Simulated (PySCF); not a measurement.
# CdSi (triplet) under other conditions

Aim: change spin, charge, geometry, field or solvent of CdSi (triplet), one at a time, and compare with the base run.

The runs use PySCF 2.14.0; each script names its method and basis.

5 further runs of the same task are left out: 1 for a known fault of the program, 4 that didn't finish.

### Step 1. Where the work starts

CdSi (triplet): 2 atoms, charge 0, spin multiplicity 3.

Bond lengths: Cd1–Si2 2.892 Å.

### Step 2. Base script

The input, input.py:

```python
from pyscf import gto, dft

mol = gto.M(
    atom='Cd 0 0 0; Si 0 0 2.892',
    basis='sbkjc',
    ecp={'Cd': 'sbkjc', 'Si': 'sbkjc'},
    charge=0,
    spin=2,
    symmetry=True,
    verbose=4,
)
mf = dft.UKS(mol, xc='pw91')
mf.kernel()
g = mf.nuc_grad_method()
g.grid_response = True
g.kernel()
mf.dip_moment()
print('orbital energies (hartree):', [e[max(0, n-3):n+3].round(4) for e, n in zip(mf.mo_energy, mol.nelec)])
```

Started as:

```console
$ python input.py
```

Its log is not repeated here.

In short: E(SCF) = -170.732086 Eh, ⟨S²⟩ = 2.014, μ = 2.58 D, gradient on the second atom 0.0121 Eh/bohr.

The bond length is a typed value, not an optimised one. The triplet is typed in the script; nothing here shows that it is the ground state.

### Step 3. Electric field 0.2 a.u.

Run 1 changes electric field: none → 0.2 a.u.; point-group symmetry: on → off; step after the SCF: gradient → analyze.

Changes to input.py since step 2:

```diff
@@ -8,3 +8,2 @@
     spin=2,
-    symmetry=True,
     verbose=4,
@@ -12,6 +11,9 @@
 mf = dft.UKS(mol, xc='pw91')
+field = 0.2  # electric field along z, atomic units
+h = mf.get_hcore() + field*mol.intor('int1e_r')[2]
+mf.get_hcore = lambda *args: h
+e_nuc = mol.energy_nuc() - field*mol.atom_charges() @ mol.atom_coords()[:, 2]
+mf.energy_nuc = lambda *args: e_nuc
 mf.kernel()
-g = mf.nuc_grad_method()
-g.grid_response = True
-g.kernel()
+mf.mulliken_pop()
 mf.dip_moment()
```

Started as:

```console
$ python input.py
```

Standard output:

```text
PySCF version 2.14.0

[INPUT] verbose = 4
[INPUT] num. atoms = 2
[INPUT] num. electrons = 24
[INPUT] charge = 0
[INPUT] spin (= nelec alpha-beta = 2S) = 2
[INPUT] symmetry False subgroup None
[INPUT] Mole.unit = angstrom
[INPUT] Symbol           X                Y                Z      unit          X                Y                Z       unit  Magmom
[INPUT]  1 Cd     0.000000000000   0.000000000000   0.000000000000 AA    0.000000000000   0.000000000000   0.000000000000 Bohr   0.0
[INPUT]  2 Si     0.000000000000   0.000000000000   2.892000000000 AA    0.000000000000   0.000000000000   5.465087952242 Bohr   0.0

nuclear repulsion = 14.6383737460581
number of shells = 15
number of NR pGTOs = 73
number of NR cGTOs = 39
basis = sbkjc
ecp = {'Cd': 'sbkjc', 'Si': 'sbkjc'}

******** <class 'pyscf.dft.uks.UKS'> ********
method = UKS
initial guess = minao
damping factor = 0
level_shift factor = 0
DIIS = <class 'pyscf.scf.diis.CDIIS'>
diis_start_cycle = 1
diis_space = 8
diis_damp = 0
SCF conv_tol = 1e-09
SCF conv_tol_grad = None
SCF max_cycles = 50
direct_scf = True
direct_scf_tol = 1e-13
number electrons alpha = 13  beta = 11
XC library pyscf.dft.libxc version 7.0.0
    S. Lehtola, C. Steigemann, M. J.T. Oliveira, and M. A.L. Marques.,  SoftwareX 7, 1–5 (2018)
XC functionals = pw91
    J. P. Perdew. In P. Ziesche and H. Eschrig, editors, Proceedings of the 75. WE-Heraeus-Seminar and 21st Annual International Symposium on Electronic Structure of Solids, 11. Berlin, 1991. Akademie Verlag.
    J. P. Perdew, J. A. Chevary, S. H. Vosko, K. A. Jackson, M. R. Pederson, D. J. Singh, and C. Fiolhais.,  Phys. Rev. B 46, 6671 (1992)
    J. P. Perdew, J. A. Chevary, S. H. Vosko, K. A. Jackson, M. R. Pederson, D. J. Singh, and C. Fiolhais.,  Phys. Rev. B 48, 4978 (1993)
    J. P. Perdew. In P. Ziesche and H. Eschrig, editors, Proceedings of the 75. WE-Heraeus-Seminar and 21st Annual International Symposium on Electronic Structure of Solids, 11. Berlin, 1991. Akademie Verlag.
    J. P. Perdew, J. A. Chevary, S. H. Vosko, K. A. Jackson, M. R. Pederson, D. J. Singh, and C. Fiolhais.,  Phys. Rev. B 46, 6671 (1992)
    J. P. Perdew, J. A. Chevary, S. H. Vosko, K. A. Jackson, M. R. Pederson, D. J. Singh, and C. Fiolhais.,  Phys. Rev. B 48, 4978 (1993)
radial grids:
    Treutler-Ahlrichs [JCP 102, 346 (1995); DOI:10.1063/1.469408] (M4) radial grids

becke partition: Becke, JCP 88, 2547 (1988); DOI:10.1063/1.454033
pruning grids: <function nwchem_prune>
grids dens level: 3
symmetrized grids: False
atomic radii adjust function: <function treutler_atomic_radii_adjust>
small_rho_cutoff = 0
Set gradient conv threshold to 3.16228e-05
tot grids = 41576
init E= -141.974005138566
[... the frontier-level lines of each cycle are left out ...]

cycle= 1 E= -148.024044973206  delta_E= -6.05  |g|= 7.52  |ddm|=   15

cycle= 2 E= -155.469380701605  delta_E= -7.45  |g|= 6.57  |ddm|= 15.9

cycle= 3 E= -173.279580285259  delta_E= -17.8  |g|= 0.753  |ddm|= 9.27
cycle= 4 E= -173.240606030939  delta_E= 0.039  |g|= 0.375  |ddm|= 2.91
cycle= 5 E= -173.360706395133  delta_E= -0.12  |g|= 0.303  |ddm|=  3.2
cycle= 6 E= -173.508592491138  delta_E= -0.148  |g|= 0.0728  |ddm|= 2.97
cycle= 7 E= -173.49337972824  delta_E= 0.0152  |g|= 0.0951  |ddm|= 3.05
cycle= 8 E= -173.505282838365  delta_E= -0.0119  |g|= 0.0644  |ddm|= 0.316
cycle= 9 E= -173.509984196867  delta_E= -0.0047  |g|= 0.0418  |ddm|= 0.208
cycle= 10 E= -173.502602095965  delta_E= 0.00738  |g|= 0.0751  |ddm|=  3.1
[... 23 lines of further cycles left out ...]
cycle= 34 E= -173.514595766046  delta_E= -0.000217  |g|= 0.0199  |ddm|= 0.56
cycle= 35 E= -173.515002801549  delta_E= -0.000407  |g|= 0.0104  |ddm|= 0.443
cycle= 36 E= -173.515112527008  delta_E= -0.00011  |g|= 0.00602  |ddm|= 0.0462
cycle= 37 E= -173.515144959356  delta_E= -3.24e-05  |g|= 0.00476  |ddm|= 0.256
cycle= 38 E= -173.515183324611  delta_E= -3.84e-05  |g|= 0.000941  |ddm|= 0.078
cycle= 39 E= -173.515184514234  delta_E= -1.19e-06  |g|= 0.000197  |ddm|= 0.0134
cycle= 40 E= -173.515184546459  delta_E= -3.22e-08  |g|= 0.000211  |ddm|= 0.00786
cycle= 41 E= -173.515184597959  delta_E= -5.15e-08  |g|= 6.21e-05  |ddm|= 0.0015
cycle= 42 E= -173.515184604879  delta_E= -6.92e-09  |g|= 6.45e-06  |ddm|= 0.000848
cycle= 43 E= -173.51518460496  delta_E= -8.11e-11  |g|= 2.56e-06  |ddm|= 0.000106
Extra cycle  E= -173.515184604943  delta_E= 1.7e-11  |g|= 5.73e-06  |ddm|= 0.000133
converged SCF energy = -173.515184604943  <S^2> = 2.0214466  2S+1 = 3.0142638
 ** Mulliken pop       alpha | beta **
pop of  0 Cd 4s        0.41917 | 0.41235
pop of  0 Cd 5s        0.54804 | 0.34669
pop of  0 Cd 6s        0.45164 | 0.35523
pop of  0 Cd 7s        0.56664 | 0.57812
pop of  0 Cd 4px       0.56454 | 0.55839
pop of  0 Cd 4py       0.56004 | 0.55806
pop of  0 Cd 4pz       0.56093 | 0.55950
pop of  0 Cd 5px      -0.00499 | 0.01299
pop of  0 Cd 5py       0.00702 | 0.01483
pop of  0 Cd 5pz       0.02040 | -0.16099
pop of  0 Cd 6px       0.90498 | 0.00162
pop of  0 Cd 6py       0.33053 | 0.00584
pop of  0 Cd 6pz       1.11738 | 1.32801
pop of  0 Cd 7px       0.42987 | 0.43132
pop of  0 Cd 7py       0.43096 | 0.43155
pop of  0 Cd 7pz       0.42542 | 0.43191
pop of  0 Cd 4dxy      0.57331 | 0.57795
pop of  0 Cd 4dyz      0.56611 | 0.57003
pop of  0 Cd 4dz^2     0.56722 | 0.57083
pop of  0 Cd 4dxz      0.57091 | 0.57187
pop of  0 Cd 4dx2-y2    0.57330 | 0.57796
pop of  0 Cd 5dxy      0.31532 | 0.31771
pop of  0 Cd 5dyz      0.30941 | 0.31007
pop of  0 Cd 5dz^2     0.30936 | 0.31122
pop of  0 Cd 5dxz      0.31154 | 0.31069
pop of  0 Cd 5dx2-y2    0.31531 | 0.31771
pop of  0 Cd 6dxy      0.11137 | 0.10427
pop of  0 Cd 6dyz      0.12647 | 0.11622
pop of  0 Cd 6dz^2     0.11589 | 0.11862
pop of  0 Cd 6dxz      0.13296 | 0.11405
pop of  0 Cd 6dx2-y2    0.11139 | 0.10427
pop of  1 Si 3s        0.57851 | 0.26228
pop of  1 Si 4s        0.03945 | -0.16229
pop of  1 Si 3px       0.00689 | 0.00009
pop of  1 Si 3py       0.00264 | 0.00009
pop of  1 Si 3pz       0.16015 | 0.09867
pop of  1 Si 4px      -0.04478 | 0.00035
pop of  1 Si 4py      -0.01607 | 0.00019
pop of  1 Si 4pz      -0.06924 | -0.05825
In total            13.00000 | 11.00000
 ** Mulliken atomic charges   ( Nelec_alpha | Nelec_beta ) **
charge of  0Cd =     -3.20131  (    12.34245     10.85886 )
charge of  1Si =      3.20131  (     0.65755      0.14114 )
Dipole moment(X, Y, Z, Debye):  0.20866, -0.48170, 61.05468
orbital energies (hartree): [array([-0.0868, -0.0154, -0.0147, -0.012 ,  0.2259,  0.3152]), array([-0.2952, -0.2944, -0.0609,  0.0053,  0.0231,  0.0256])]
```

It took 7.4 s on 1 thread, shared host.

The electric field (0.2 a.u.) was meant as a poor choice, so the numbers below may not describe CdSi (triplet) as the base run means it. Result: E(SCF) = -173.515185 Eh, ⟨S²⟩ = 2.021, μ = 61.06 D (reversed against the base).

### Step 4. Bond 0.5 Å

Run 2 changes bond length: 2.892 Å → 0.5 Å.

Changes to input.py since step 2:

```diff
@@ -3,3 +3,3 @@
 mol = gto.M(
-    atom='Cd 0 0 0; Si 0 0 2.892',
+    atom='Cd 0 0 0; Si 0 0 0.5',
     basis='sbkjc',
```

Started as:

```console
$ python input.py
```

Standard output:

```text
[lines on the frontier levels of each cycle are left out]
[... 7 set-up lines left out, the same as in an earlier log ...]
[INPUT] symmetry True subgroup None
[... 3 set-up lines left out, the same as in an earlier log ...]
[INPUT]  2 Si     0.000000000000   0.000000000000   0.500000000000 AA    0.000000000000   0.000000000000   0.944863062283 Bohr   0.0
[... 1 set-up line left out, the same as in an earlier log ...]
nuclear repulsion = 84.6683537472
point group symmetry = Coov
symmetry origin: [0.         0.         0.21335618]
symmetry axis x: [1. 0. 0.]
symmetry axis y: [0. 1. 0.]
symmetry axis z: [0. 0. 1.]
num. orbitals of irrep A1 = 15
num. orbitals of irrep E1x = 9
num. orbitals of irrep E1y = 9
num. orbitals of irrep E2x = 3
num. orbitals of irrep E2y = 3
[... 6 set-up lines left out, the same as in an earlier log ...]
******** <class 'pyscf.dft.uks_symm.SymAdaptedUKS'> ********
method = SymAdaptedUKS
[... 28 set-up lines left out, the same as in an earlier log ...]
symmetrized grids: True
[... 2 set-up lines left out, the same as in an earlier log ...]
Freeze 0 electrons in irreps []
    24 free electrons in irreps A1 E1x E1y E2x E2y
[... 2 set-up lines left out, the same as in an earlier log ...]
init E= -68.9052189514823

cycle= 1 E= -105.934870285544  delta_E=  -37  |g|= 8.78  |ddm|=  314

cycle= 2 E= -123.438515736296  delta_E= -17.5  |g|= 4.84  |ddm|=  304

cycle= 3 E= -132.640010446161  delta_E= -9.2  |g|= 0.462  |ddm|= 94.1

cycle= 4 E= -132.661236032413  delta_E= -0.0212  |g|= 0.318  |ddm|= 43.9

cycle= 5 E= -132.734890530186  delta_E= -0.0737  |g|= 0.072  |ddm|= 46.1

cycle= 6 E= -132.740749733413  delta_E= -0.00586  |g|= 0.0377  |ddm|= 37.7

cycle= 7 E= -132.742433947997  delta_E= -0.00168  |g|= 0.00539  |ddm|= 5.26

cycle= 8 E= -132.742473820139  delta_E= -3.99e-05  |g|= 0.000784  |ddm|= 1.91

cycle= 9 E= -132.742474549683  delta_E= -7.3e-07  |g|= 6.72e-05  |ddm|= 0.142

cycle= 10 E= -132.742474553694  delta_E= -4.01e-09  |g|= 4.8e-05  |ddm|= 0.0304

cycle= 11 E= -132.742474555432  delta_E= -1.74e-09  |g|= 3.11e-05  |ddm|= 0.00886

cycle= 12 E= -132.742474555408  delta_E= 2.46e-11  |g|= 3.14e-05  |ddm|= 0.00084

Extra cycle  E= -132.742474555377  delta_E= 3.1e-11  |g|= 2.95e-05  |ddm|= 0.00324
converged SCF energy = -132.742474555377  <S^2> = 2.0017095  2S+1 = 3.0011394

******** <class 'pyscf.grad.uks.Gradients'> for <class 'pyscf.dft.uks_symm.SymAdaptedUKS'> ********
unit = Eh/Bohr
grid_response = True
--------------- SymAdaptedUKS gradients ---------------
         x                y                z
0 Cd     0.0000000000     0.0000000000    86.6432757133
1 Si     0.0000000000     0.0000000000   -86.6432757133
----------------------------------------------
Dipole moment(X, Y, Z, Debye):  0.00000,  0.00000,  2.61710
orbital energies (hartree): [array([-0.4114, -0.3333, -0.0467, -0.027 , -0.005 , -0.005 ]), array([-0.6559, -0.3962, -0.3962, -0.2829, -0.0026,  0.0212])]
```

Run time: 4.1 s. Hardware: 1 thread, shared host.

The geometry (0.5 Å) was meant as a poor choice, so the numbers below may not describe CdSi (triplet) as the base run means it. This run: E(SCF) = -132.742475 Eh, 12 cycles, ⟨S²⟩ = 2.002, μ = 2.62 D (reversed against the base), gradient on the second atom -86.6433 Eh/bohr.

### Step 5. Charge -1 (quartet)

Run 3 changes charge: 0 → -1; spin (2S): 2 → 3.

Changes to input.py since step 2:

```diff
@@ -6,4 +6,4 @@
     ecp={'Cd': 'sbkjc', 'Si': 'sbkjc'},
-    charge=0,
-    spin=2,
+    charge=-1,
+    spin=3,
     symmetry=True,
```

Started as:

```console
$ python input.py
```

Standard output, cut to the lines that bear on the results:

```text
[lines on the frontier levels of each cycle are left out]
[... 4 set-up lines left out, the same as in an earlier log ...]
[INPUT] num. electrons = 25
[INPUT] charge = -1
[INPUT] spin (= nelec alpha-beta = 2S) = 3
[... 8 set-up lines left out, the same as in an earlier log ...]
symmetry origin: [0.         0.         1.23405212]
[... 28 set-up lines left out, the same as in an earlier log ...]
number electrons alpha = 14  beta = 11
[... 19 set-up lines left out, the same as in an earlier log ...]
    25 free electrons in irreps A1 E1x E1y E2x E2y
[... 2 set-up lines left out, the same as in an earlier log ...]
init E= -141.974005138565

cycle= 1 E= -131.871704508656  delta_E= 10.1  |g|= 8.06  |ddm|= 13.8

cycle= 2 E= -144.816760926824  delta_E= -12.9  |g|= 6.95  |ddm|= 15.7
cycle= 3 E= -169.783855773936  delta_E=  -25  |g|= 1.17  |ddm|=  8.9

cycle= 4 E= -170.212074608198  delta_E= -0.428  |g|= 0.559  |ddm|= 3.17
cycle= 5 E= -169.946994653021  delta_E= 0.265  |g|= 0.636  |ddm|= 2.64
cycle= 6 E= -170.755265677963  delta_E= -0.808  |g|= 0.168  |ddm|= 1.56
cycle= 7 E= -170.773000207151  delta_E= -0.0177  |g|= 0.0818  |ddm|= 0.288
cycle= 8 E= -170.778568130626  delta_E= -0.00557  |g|= 0.0444  |ddm|= 0.0973
cycle= 9 E= -170.781349615735  delta_E= -0.00278  |g|= 0.0044  |ddm|= 0.13
cycle= 10 E= -170.781367323934  delta_E= -1.77e-05  |g|= 0.0012  |ddm|= 0.00801
cycle= 11 E= -170.781369854624  delta_E= -2.53e-06  |g|= 0.000125  |ddm|= 0.004
cycle= 12 E= -170.78136987661  delta_E= -2.2e-08  |g|= 4.03e-05  |ddm|= 0.000523
cycle= 13 E= -170.781369879149  delta_E= -2.54e-09  |g|= 2.4e-06  |ddm|= 0.000141
cycle= 14 E= -170.781369879153  delta_E= -4.15e-12  |g|= 2.22e-06  |ddm|= 6.17e-06
Extra cycle  E= -170.781369879153  delta_E= -1.71e-13  |g|= 1.81e-06  |ddm|= 3.61e-06
converged SCF energy = -170.781369879153  <S^2> = 3.7531211  2S+1 = 4.0015602

******** <class 'pyscf.grad.uks.Gradients'> for <class 'pyscf.dft.uks_symm.SymAdaptedUKS'> ********
unit = Eh/Bohr
grid_response = True
--------------- SymAdaptedUKS gradients ---------------
         x                y                z
0 Cd     0.0000000000     0.0000000000    -0.0027701294
1 Si     0.0000000000     0.0000000000     0.0027701294
----------------------------------------------

WARN: System has nonzero charge -1; the dipole moment is origin-dependent.
Location of origin: [0. 0. 0.]

Dipole moment(X, Y, Z, Debye):  0.00000,  0.00000, -8.08380
orbital energies (hartree): [array([0.0281, 0.0281, 0.0414, 0.1188, 0.1188, 0.167 ]), array([-0.2509, -0.1432, -0.0296,  0.0839,  0.0839,  0.0856])]
```

It took 4.4 s on 1 thread, shared host.

Outcome: E(SCF) = -170.781370 Eh (-1.3411 eV from the base), 14 cycles, ⟨S²⟩ = 3.753, gradient on the second atom 0.0028 Eh/bohr.

The dipole of an ion depends on the origin.

(Continued in part 2 of 2.)
